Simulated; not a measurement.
# CdTe: the cost of one run

Computed with an electronic-structure code (DFT PBEsol, scalar-relativistic, plane waves, PAW, unless a step's input says otherwise).

### 1 The system as given

Symmetry: P3_121, No. 152, trigonal system. The conventional cell has a = 4.625 Å, b = 4.625 Å, c = 10.500 Å, α = 90.00°, β = 90.00°, γ = 120.00°. Cd (site symmetry 2) has 4 Te at 2.89 to 2.91 Å as nearest neighbours. Te (site symmetry 2) has 4 Cd at 2.89 to 2.91 Å as nearest neighbours.

Coordinates:

```
CELL_PARAMETERS angstrom
4.62467 0.00000 0.00000
-2.31233 4.00508 0.00000
0.00000 0.00000 10.49998
ATOMIC_POSITIONS crystal
Cd 0.00000 0.49363 0.66667
Cd 0.50637 0.50637 0.00000
Cd 0.49363 0.00000 0.33333
Te 0.00000 0.49712 0.16667
Te 0.50288 0.50288 0.50000
Te 0.49712 0.00000 0.83333
```

The structure rests on an entry of the Materials Project (structure only); cell or positions may have been set otherwise for this series.

### 2 Cell and atoms relaxed at 6 GPa

File input.yaml:

```yaml
crystal:
  lattice:
    - [4.6246684451, 0.0, 0.0]
    - [-2.3123342226, 4.0050803575, 0.0]
    - [0.0, 0.0, 10.499976]
  atoms:
    - { symbol: Cd, position: [0.0, 0.493627, 0.66666667] }
    - { symbol: Cd, position: [0.506373, 0.506373, 0.0] }
    - { symbol: Cd, position: [0.493627, 0.0, 0.33333333] }
    - { symbol: Te, position: [0.0, 0.497123, 0.16666667] }
    - { symbol: Te, position: [0.502877, 0.502877, 0.5] }
    - { symbol: Te, position: [0.497123, 0.0, 0.83333333] }
scf:
  occupations: { method: gaussian, width: 0.03 }
output:
  forces: true
  stress: true
  eigenvalues: true
  write_density: true
  write_potential: true
  elf: true
  volumetric_format: npy
hamiltonian:
  xc: pbesol
basis:
  ecutwfc: 450
kpoints:
  mp_grid: { grid: [12, 12, 6] }
relax:
  f_tol: 0.005
  max_steps: 60
  cell: { stress_tol: 0.03, p_target: 6 }
```

The run is started by

```console
$ dft run input.yaml --threads 1 --pin off --max-ram 2867MiB --backend cpu --events-out ev --progress --plain --runs-dir out
```

Q: Estimate wall time and peak memory on 1 thread of Intel Xeon at 2.30GHz, shared host.

About 20 min, with a peak of 1.2 GiB.
